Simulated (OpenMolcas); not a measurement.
# Rh²⁺ among point charges: CASSCF and CASPT2 levels and susceptibility

How does a field of 2 point charges split the states of Rh²⁺, and what χT follows?

Program: OpenMolcas 26.06. Level of theory: state-averaged CASSCF and CASPT2, spin-orbit coupling by RASSI with atomic mean-field integrals. These are calculated values, not measurements, unless marked.

### 1 The system

* Species: Rh²⁺ (rhodium, Z = 45, 43 electrons)
* Basis: ANO-RCC-VDZP [6s5p3d1f], 43 functions
* Scalar Hamiltonian: DKH2, point nucleus
* Inactive shells: 1s 2s 2p 3s 3p 3d 4s 4p
* Active space: 7 electrons in 5 orbitals (4d)
* Some configurations of this space: 4d7
* Orbitals: optimised for each spin and parity, averaged over all roots

The outer shells:

4d7
```
4d [↑↓][↑↓][↑ ][↑ ][↑ ]
```

The ion sits among 2 point charges of -2 e arranged as a linear pair (D∞h), 2.06 Å from the ion.

Each step is its own input file, run in one work folder so that later steps find the files of earlier ones. Labels, J, g values, rates, χT and fits are worked out afterwards by a script from the matrices that RASSI stores. The input lists half of the charges; inversion (Group=XYZ) makes the rest.

### 2 GATEWAY and SEWARD: basis and integrals

Input file a.inp:

```
&GATEWAY
Coord
1

Rh 0.0 0.0 0.0
Basis=ANO-RCC-VDZP
Group=XYZ
NoMove
AngMom=0.0 0.0 0.0
AMFI
XField
1 Angstrom 0
0.000000 0.000000 2.060000 -2.000000
&SEWARD
```

Command:

```bash
$ OMP_NUM_THREADS=1 MOLCAS_MEM=1689 MOLCAS_PROJECT=a pymolcas a.inp > a.log
```

What it wrote:

```text
Basis set label: RH.ANO-RCC...6S5P3D1F.

      Electronic valence basis set:
      ------------------
      Associated Effective Charge  45.000000 au
      Associated Actual Charge     45.000000 au
      Nuclear Model: Point charge

      Shell  nPrim  nBasis  Cartesian Spherical Contaminant
         s      21       6        X
         p      18       5        X
         d      13       3                 X
         f       6       1                 X
                  Relativistic Douglas-Kroll-Hess integrals:
                    - DKH order of Hamiltonian: 2
                    - DKH order of Properties : 0
                  Atomic mean-field integrals
```

### 3 CASSCF: quartets of even parity, 10 roots

Input file a.inp:

```
&RASSCF
FileOrb=start.orb
Symmetry=1
Spin=4
nActEl=7 0 0
Inactive=9 9
Ras2=5 0
CIRoot=10 10 1
SDav=10
CIMx=300
Iter=120 100
PrWF=0.3
OrbListing=Nothing
MaxOrb=0
>>> COPY $Project.JobIph JOB001
```

start.orb holds the contracted functions of the basis, ordered by shell, or the orbitals of the step before.

What it wrote (excerpt; [...] marks lines left out):

```text
[...]
      Number of active orbitals                  5
[...]
      Spin quantum number                      1.5
[...]
      Active orbitals                            5   0
[...]
      Number of CSFs                            10
      Number of root(s) required                10
[...]
      Convergence after 10 iterations
[...]
      Natural orbitals and occupation numbers for root  1
      sym 1:   1.909746   1.090254   1.000000   1.090254   1.909746
      Natural orbitals and occupation numbers for root  2
      sym 1:   1.500000   1.500000   1.000000   1.500000   1.500000
      Natural orbitals and occupation numbers for root  3
      sym 1:   1.500000   1.500000   1.000000   1.500000   1.500000
::    RASSCF root number  1 Total energy:  -4781.74725441
::    RASSCF root number  2 Total energy:  -4781.73517512
::    RASSCF root number  3 Total energy:  -4781.73517512
[...]
::    RASSCF root number  7 Total energy:  -4781.72067677
::    RASSCF root number  8 Total energy:  -4781.66309906
::    RASSCF root number  9 Total energy:  -4781.62670766
::    RASSCF root number 10 Total energy:  -4781.62670766
```

### 4 Reference wave functions, doublets of even parity, 40 roots

Input file a.inp:

```
&RASSCF
FileOrb=start.orb
Symmetry=1
Spin=2
nActEl=7 0 0
Inactive=9 9
Ras2=5 0
CIRoot=40 40 1
SDav=40
CIMx=300
Iter=120 100
PrWF=0.3
OrbListing=Nothing
MaxOrb=0
>>> COPY $Project.JobIph JOB002
```

Command:

```bash
$ OMP_NUM_THREADS=1 MOLCAS_MEM=1689 MOLCAS_PROJECT=a pymolcas a.inp > a.log
```

What it wrote (excerpt; [...] marks lines left out):

```text
[...]
      Number of active orbitals                  5
[...]
      Spin quantum number                      0.5
[...]
      Active orbitals                            5   0
[...]
      Number of CSFs                            40
      Number of root(s) required                40
[...]
      Convergence after  8 iterations
[...]
      Natural orbitals and occupation numbers for root  1
      sym 1:   1.886587   1.083427   0.245478   1.871338   1.913170
      Natural orbitals and occupation numbers for root  2
      sym 1:   1.886587   1.083427   0.245478   1.871338   1.913170
      Natural orbitals and occupation numbers for root  3
      sym 1:   1.960377   1.030712   1.017821   1.030712   1.960377
::    RASSCF root number  1 Total energy:  -4781.69555768
::    RASSCF root number  2 Total energy:  -4781.69555768
::    RASSCF root number  3 Total energy:  -4781.69232392
[...]
::    RASSCF root number 27 Total energy:  -4781.58983281
::    RASSCF root number 28 Total energy:  -4781.58983281
::    RASSCF root number 29 Total energy:  -4781.57314464
::    RASSCF root number 30 Total energy:  -4781.57314464
```

### 5 State interaction with spin-orbit coupling

Input file a.inp:

```
&RASSI
NrOfJobIphs=2 10 40
1 2 3 4 5 6 7 8 9 10
1 2 3 4 5 6 7 8 9 10 11 12 13 14 15 16 17 18 19 20 21 22 23 24 25 26 27
28 29 30 31 32 33 34 35 36 37 38 39 40
IphNames
JOB001
JOB002
EJob
SpinOrbit
DIPRint=1.0
SOCoupling=1000.0
Subsets=2
Property=9
'ANGMOM' 1 'ANGMOM' 2 'ANGMOM' 3 'MLTPL  1' 1 'MLTPL  1' 2 'MLTPL  1' 3
'AMFI' 1 'AMFI' 2 'AMFI' 3
SOProperty=3
'ANGMOM' 1 'ANGMOM' 2 'ANGMOM' 3
```

What it wrote:

```text
SPIN-FREE ENERGIES:
  (Shifted by EMIN (a.u.) =      -4781.7472544070)

 SF State       Relative EMIN(au)   Rel lowest level(eV)    D:o, cm**(-1)      L_eff

     1             0.0000000000        0.0000000000              0.0000         2.1
     2             0.0120792824        0.3286940193           2651.0961         3.0
     3             0.0120792824        0.3286940193           2651.0961         3.0
     4             0.0260055708        0.7076476317           5707.5631         2.9
     5             0.0260055708        0.7076476317           5707.5631         2.9
     6             0.0265776406        0.7232144444           5833.1179         2.7
     7             0.0265776406        0.7232144444           5833.1179         2.7
    11             0.0516967281        1.4067396354          11346.1203         3.7
    12             0.0516967285        1.4067396478          11346.1204         3.7
    13             0.0549304893        1.4947347606          12055.8489         4.4
    14             0.0693495362        1.8870970148          15220.4639         3.6
    15             0.0693495362        1.8870970148          15220.4639         3.6
    16             0.0697251582        1.8973182112          15302.9034         3.8
    17             0.0716194673        1.9488649865          15718.6562         3.9
    18             0.0716194673        1.9488649865          15718.6562         3.9
    19             0.0733805641        1.9967868732          16105.1723         3.8
    20             0.0733805641        1.9967868732          16105.1723         3.8
    21             0.0812239570        2.2102164663          17826.5980         4.2
    22             0.0812239570        2.2102164663          17826.5980         4.2
     8             0.0841553518        2.2899837826          18469.9648         2.1
    23             0.0867590421        2.3608338054          19041.4088         2.6
    24             0.0867590426        2.3608338180          19041.4089         2.6
    25             0.0986244499        2.6837080006          21645.5648         4.2
    26             0.0986244499        2.6837080006          21645.5648         4.2
    27             0.1047890032        2.8514540412          22998.5279         3.5
    28             0.1047890032        2.8514540412          22998.5279         3.5
    29             0.1106162971        3.0100227858          24277.4710         4.5
    30             0.1106162971        3.0100227858          24277.4710         4.5
     9             0.1205467442        3.2802440164          26456.9522         1.3
    10             0.1205467442        3.2802440164          26456.9522         1.3
    31             0.1208101475        3.2874115859          26514.7626         2.5
    32             0.1208101475        3.2874115859          26514.7626         2.5
    33             0.1220306291        3.3206225823          26782.6273         2.1
    34             0.1390233012        3.7830167457          30512.0878         1.9
    35             0.1427143769        3.8834560322          31322.1853         4.7
    36             0.1427143769        3.8834560322          31322.1853         4.7
    37             0.1574215922        4.2836597496          34550.0459         5.0
    38             0.1574215922        4.2836597496          34550.0459         5.0
    39             0.1741097704        4.7377682120          38212.6777         3.1
    40             0.1741097704        4.7377682120          38212.6777         3.1
Eigenvalues of complex Hamiltonian:
   -----------------------------------
  (Shifted by EMIN (a.u.) =      -4781.7472544070)

 SO State       Relative EMIN(au)   Rel lowest level(eV)    D:o, cm**(-1)     J-value

     1            -0.0025933632        0.0000000000              0.0000         3.3
     2            -0.0025933632        0.0000000000              0.0000         3.3
     3            -0.0023649006        0.0062167853             50.1418         2.7
     4            -0.0023649006        0.0062167853             50.1418         2.7
     5             0.0024263724        0.1365939657           1101.7046         1.6
     6             0.0024263724        0.1365939657           1101.7046         1.6
     7             0.0069867706        0.2606887225           2102.5963         2.6
     8             0.0069867706        0.2606887225           2102.5963         2.6
     9             0.0114732913        0.3827731686           3087.2738         3.0
    10             0.0114732913        0.3827731686           3087.2738         3.0
    11             0.0165491096        0.5208932216           4201.2872         2.9
    12             0.0165491096        0.5208932216           4201.2872         2.9
    13             0.0197194545        0.6071627010           4897.0974         2.9
    14             0.0197194545        0.6071627010           4897.0974         2.9
    15             0.0210067419        0.6421915763           5179.6244         2.0
    16             0.0210067419        0.6421915763           5179.6244         2.0
    17             0.0219814997        0.6687160880           5393.5590         2.8
    18             0.0219814997        0.6687160880           5393.5590         2.8
    19             0.0235964657        0.7126615519           5748.0031         3.4
    20             0.0235964657        0.7126615519           5748.0031         3.4
    21             0.0285263234        0.8468098126           6829.9817         2.7
    22             0.0285263234        0.8468098126           6829.9817         2.7
    23             0.0286704119        0.8507306595           6861.6055         1.7
    24             0.0286704119        0.8507306595           6861.6055         1.7
    25             0.0322278098        0.9475323900           7642.3641         1.7
    26             0.0322278098        0.9475323900           7642.3641         1.7
    27             0.0335099595        0.9824214607           7923.7635         1.9
    28             0.0335099595        0.9824214607           7923.7635         1.9
    29             0.0469782395        1.3489120283          10879.7092         3.5
    30             0.0469782395        1.3489120283          10879.7092         3.5
    31             0.0507014619        1.4502260707          11696.8621         4.4
    32             0.0507014619        1.4502260707          11696.8621         4.4
    33             0.0551270145        1.5706514934          12668.1586         3.7
    34             0.0551270145        1.5706514934          12668.1586         3.7
    35             0.0660710185        1.8684530120          15070.0899         3.9
    36             0.0660710185        1.8684530120          15070.0899         3.9
    37             0.0664931317        1.8799392969          15162.7330         4.1
    38             0.0664931317        1.8799392969          15162.7330         4.1
    39             0.0687244726        1.9406571772          15652.4557         4.0
    40             0.0687244726        1.9406571772          15652.4557         4.0
    41             0.0688582911        1.9442985642          15681.8255         2.6
Weights of the five most important spin-orbit-free states for each spin-orbit state.

 SO State  Total energy (au)           Spin-free states, spin, and weights
 -------------------------------------------------------------------------------------------------------
    1        -0.002593       1 1.5  0.9286    6 1.5  0.0276    7 1.5  0.0276   16 0.5  0.0064   19 0.5  0.0018
    2        -0.002593       1 1.5  0.9286    6 1.5  0.0276    7 1.5  0.0276   16 0.5  0.0064   19 0.5  0.0018
    3        -0.002365       1 1.5  0.9434    7 1.5  0.0140    6 1.5  0.0140   11 0.5  0.0080   12 0.5  0.0080
    4        -0.002365       1 1.5  0.9434    7 1.5  0.0140    6 1.5  0.0140   11 0.5  0.0080   12 0.5  0.0080
    5         0.002426       3 1.5  0.4956    2 1.5  0.4956   26 0.5  0.0038   25 0.5  0.0038   35 0.5  0.0006
    6         0.002426       3 1.5  0.4956    2 1.5  0.4956   25 0.5  0.0038   26 0.5  0.0038   36 0.5  0.0006
    7         0.006987       3 1.5  0.4378    2 1.5  0.4378    4 1.5  0.0573    5 1.5  0.0573   22 0.5  0.0033
    8         0.006987       2 1.5  0.4378    3 1.5  0.4378    4 1.5  0.0573    5 1.5  0.0573   22 0.5  0.0033
    9         0.011473       3 1.5  0.3584    2 1.5  0.3584    5 1.5  0.1025    4 1.5  0.1025    7 1.5  0.0303
   10         0.011473       3 1.5  0.3584    2 1.5  0.3584    4 1.5  0.1025    5 1.5  0.1025    7 1.5  0.0303
   11         0.016549       2 1.5  0.3072    3 1.5  0.3072    5 1.5  0.1144    4 1.5  0.1144    7 1.5  0.0584
   12         0.016549       2 1.5  0.3072    3 1.5  0.3072    5 1.5  0.1144    4 1.5  0.1144    7 1.5  0.0584
```

These steps: 12 s of run time, 1 thread, shared host.

States without spin-orbit coupling:

```csv
state,degeneracy,E (cm-1),free-ion L (%)
4Sigma,1,0,F (51)
4Phi,2,2651,F (100)
4Delta,2,5708,F (100)
4Pi,2,5833,F (88)
2Pi,2,11346,H (43)
2Sigma,1,12056,H (75)
2Delta,2,15220,H (41)
2Sigma,1,15303,G (93)
2Delta,2,15719,G (69)
2Pi,2,16105,G (62)
2Phi,2,17827,G (75)
4Sigma,1,18470,P (51)
2Pi,2,19041,P (61)
2Gamma,2,21646,G (75)
2Delta,2,22999,D (43)
2Phi,2,24277,H (67)
4Pi,2,26457,P (88)
2Pi,2,26515,D (79)
2Sigma,1,26783,P (75)
2Sigma,1,30512,D (100)
2Gamma,2,31322,H (75)
2H,2,34550,H (100)
2Delta,2,38213,F (63)
2Sigma,1,41142,F (67)
```

With spin-orbit coupling:

```
E (cm-1)  Degeneracy  2S+1                g
     0.0           2     4   1.96 4.91 4.91
    50.1           2     4   0.00 0.00 5.88
    1102           2     4  0.00 0.00 11.99
    2103           2     4   0.00 0.00 8.23
    3087           2     4   0.00 0.00 4.68
    4201           2     4   0.00 0.00 1.06
    4897           2     4   0.00 0.00 6.62
    5180           2     4   0.00 0.00 9.75
    5394           2     4   0.00 0.00 2.42
    5748           2     4   0.55 0.78 0.78
    6830           2     4   0.25 0.25 3.89
    6862           2     4   0.00 0.00 6.68
    7642           2     4   0.00 0.00 2.67
    7924           2     4   0.12 0.12 1.29
   10880           2     2   0.00 0.00 3.84
   11697           2     2   1.04 4.63 4.63
   12668           2     2   1.00 3.35 3.35
   15070           2     2   0.00 0.00 5.98
   15163           2     2   0.00 0.00 2.71
   15652           2     2   1.04 3.20 3.20
   15682           2     2   0.00 0.00 5.93
   16753           2     2   0.00 0.00 3.96
   17182           2     2   0.00 0.00 8.01
   17456           2     2   0.93 2.01 2.01
```

The table of states holds 24 of 29 computed; the rest, higher up, is left out. Principal g values are given for doublets only; a zero marks a field direction without first-order Zeeman splitting.

Powder χT (cm³ K/mol): 1.69 at 2 K, 1.79 at 5 K, 1.94 at 10 K, 2.22 at 20 K, 2.51 at 50 K, 2.56 at 100 K, 2.57 at 150 K, 2.57 at 200 K, 2.58 at 250 K, 2.59 at 300 K.

Orbitals of the lowest block (energies include the constant potential of the surroundings):

```csv
shell,space,energy (hartree),mean occupation,⟨r²⟩ (bohr²)
1s,inactive,-857.2442,2.000,0.00140
2s,inactive,-127.1354,2.000,0.0236
2p,inactive,-113.7434,6.000,0.0187
3s,inactive,-23.8587,2.000,0.173
3p,inactive,-19.3276,6.000,0.175
3d,inactive,-12.0642,10.000,0.163
4s,inactive,-3.5219,2.000,1.10
4p,inactive,-2.1385,6.000,1.33
4d,RAS2,,7.000,2.74
```

### 6 CASPT2: IPEA 0.25, imaginary shift 0.1 (closed shells correlated: 4s 4p)

Input file a.inp:

```
>>> COPY JOB001 $Project.JobIph
&CASPT2
Multistate=10 1 2 3 4 5 6 7 8 9 10
NoMult
Frozen=8 6
IPEA=0.25
Imaginary=0.1
MaxIter=60
WThr=0.0 0.3 0.05
PrWF=0.5
NoMix
>>> COPY JOB002 $Project.JobIph
&CASPT2
Multistate=40 1 2 3 4 5 6 7 8 9 10 11 12 13 14 15 16 17 18 19 20 21 22
23 24 25 26 27 28 29 30 31 32 33 34 35 36 37 38 39 40
NoMult
Frozen=8 6
IPEA=0.25
Imaginary=0.1
MaxIter=60
WThr=0.0 0.3 0.05
PrWF=0.5
NoMix
```

Command:

```bash
$ OMP_NUM_THREADS=1 MOLCAS_MEM=1689 MOLCAS_PROJECT=a pymolcas a.inp > a.log
```

What it wrote (excerpt; [...] marks lines left out):

```text
[...]
      Active orbitals                            5   0
[...]
      E2 (Variational):          -0.3372452231
      Total energy:           -4782.0844996301
[...]
::    CASPT2 Root  1     Total energy:  -4782.08449963
::    CASPT2 Root  2     Total energy:  -4782.06591006
[...]
::    CASPT2 Root 27     Total energy:  -4781.92963014
::    CASPT2 Root 28     Total energy:  -4781.92963015
::    CASPT2 Root 29     Total energy:  -4781.92465422
::    CASPT2 Root 30     Total energy:  -4781.92457849
```

Time for this run: 3.5 s (1 thread, shared host).

SS-CASPT2: lowest energy less the reference's lowest, -0.3372 hartree; reference weights 0.920 to 0.933.

Spin-free states, with their symmetry labels:

```csv
state,degeneracy,E (cm-1),free-ion L (%)
4Sigma,1,0,F (51)
4Phi,2,4080,F (100)
4Delta,2,6270,F (100)
4Pi,2,6842,F (88)
2Sigma,1,11557,H (75)
2Pi,2,12378,H (43)
2Delta,2,13900,H (41)
2Sigma,1,14550,G (93)
2Pi,2,14722,G (62)
2Pi,2,17301,P (61)
2Delta,2,17900,G (69)
2Phi,2,18094,G (75)
4Sigma,1,19897,P (51)
2Gamma,2,20633,G (75)
2Delta,2,21528,D (43)
2Phi,2,23761,H (67)
2Sigma,1,23961,P (75)
2Pi,2,25103,D (79)
4Pi,2,25775,P (88)
2Sigma,1,28279,D (100)
2Gamma,2,32263,H (75)
2H,2,33990,H (100)
2Delta,2,35090,F (63)
2Pi,2,38890,F (57)
```

With spin-orbit coupling:

```tsv
E (cm-1)	Degeneracy	2S+1	g
0	2	4	1.97 4.80 4.80
36	2	4	0.00 0.00 5.91
2470	2	4	0.00 0.00 11.98
3340	2	4	0.00 0.00 8.39
4210	2	4	0.00 0.00 5.08
5210	2	4	0.00 0.00 1.72
5830	2	4	0.00 0.00 9.58
5890	2	4	0.00 0.00 6.07
6390	2	4	0.00 0.00 1.66
6470	2	4	0.29 0.29 0.74
7590	2	4	0.00 0.00 6.84
7710	2	4	0.12 0.12 3.86
8330	2	4	0.00 0.00 2.79
8530	2	4	0.13 0.13 1.08
11480	2	2	1.73 2.16 2.16
11670	2	2	0.00 0.00 3.63
12880	2	2	0.51 0.93 0.93
14070	2	2	0.00 0.00 2.95
14260	2	2	0.00 0.00 5.94
14970	2	2	0.49 1.82 1.82
15630	2	2	0.00 0.00 3.81
16440	2	2	0.92 0.92 1.26
17270	2	2	0.00 0.00 5.97
17420	2	2	0.00 0.00 8.01
```

Powder χT (cm³ K/mol): 1.64 at 2 K, 1.77 at 5 K, 1.97 at 10 K, 2.25 at 20 K, 2.44 at 50 K, 2.46 at 100 K, 2.46 at 150 K, 2.47 at 200 K, 2.47 at 250 K, 2.48 at 300 K.

### 7 The methods side by side

A. CASSCF
B. SS-CASPT2, IPEA 0.25, imaginary shift 0.1 (closed shells correlated: 4s 4p)

```csv
method,ground state,first state of that spin (cm-1),first gap with spin-orbit (cm-1),χT at 300 K
A,4Sigma,4Phi 2651,50.1,2.59
B,4Sigma,4Phi 4080,35.8,2.48
```

### 8 Results

| quantity | value |
| --- | --- |
| method | SS-CASPT2, IPEA 0.25, imaginary shift 0.1 (closed shells correlated: 4s 4p) |
| spin-free ground state | 4Sigma, 1-fold in its orbital part |
| first state of the same spin within the active space | 4Phi at 4080 cm⁻¹ |
| lowest level | 2-fold, g = 1.97, 4.80, 4.80 |
| next level | 35.8 cm⁻¹ |
| χT at 300 K | 2.48 cm³ K/mol |
| effective moment at 300 K | 4.45 μB |

Cost by method:

```csv
method,time of its own steps,time with the reference
A. CASSCF,12 s,12 s
"B. SS-CASPT2, IPEA 0.25, imaginary shift 0.1, +4s 4p",3.5 s,15 s
```

Times are of one thread on a shared host.

What this shows: The spin-free ground state (4Sigma) comes to 51 % from free-ion F terms and keeps the highest spin of the shell. χT at 300 K is 2.48, against 1.88 cm³ K/mol for the spin alone, so orbital moment adds to it. An active space of the d shell alone favours high spin; real ions in strong fields can be low spin. CASPT2 does not keep the components of a term degenerate, and the means are used. The field of point charges can differ much from that of real complexes. With metal d orbitals alone active, the gaps between spin states are rough; where two lie within a few thousand cm-1, their order is open. Point charges carry no covalency, so the field is a model and not that of real ligands.

Run times: of two timed runs behind this, the shorter took 2.7 s of wall time and the longer 8.9 s, on one thread of Arm Neoverse V2. The machines were shared with other jobs.
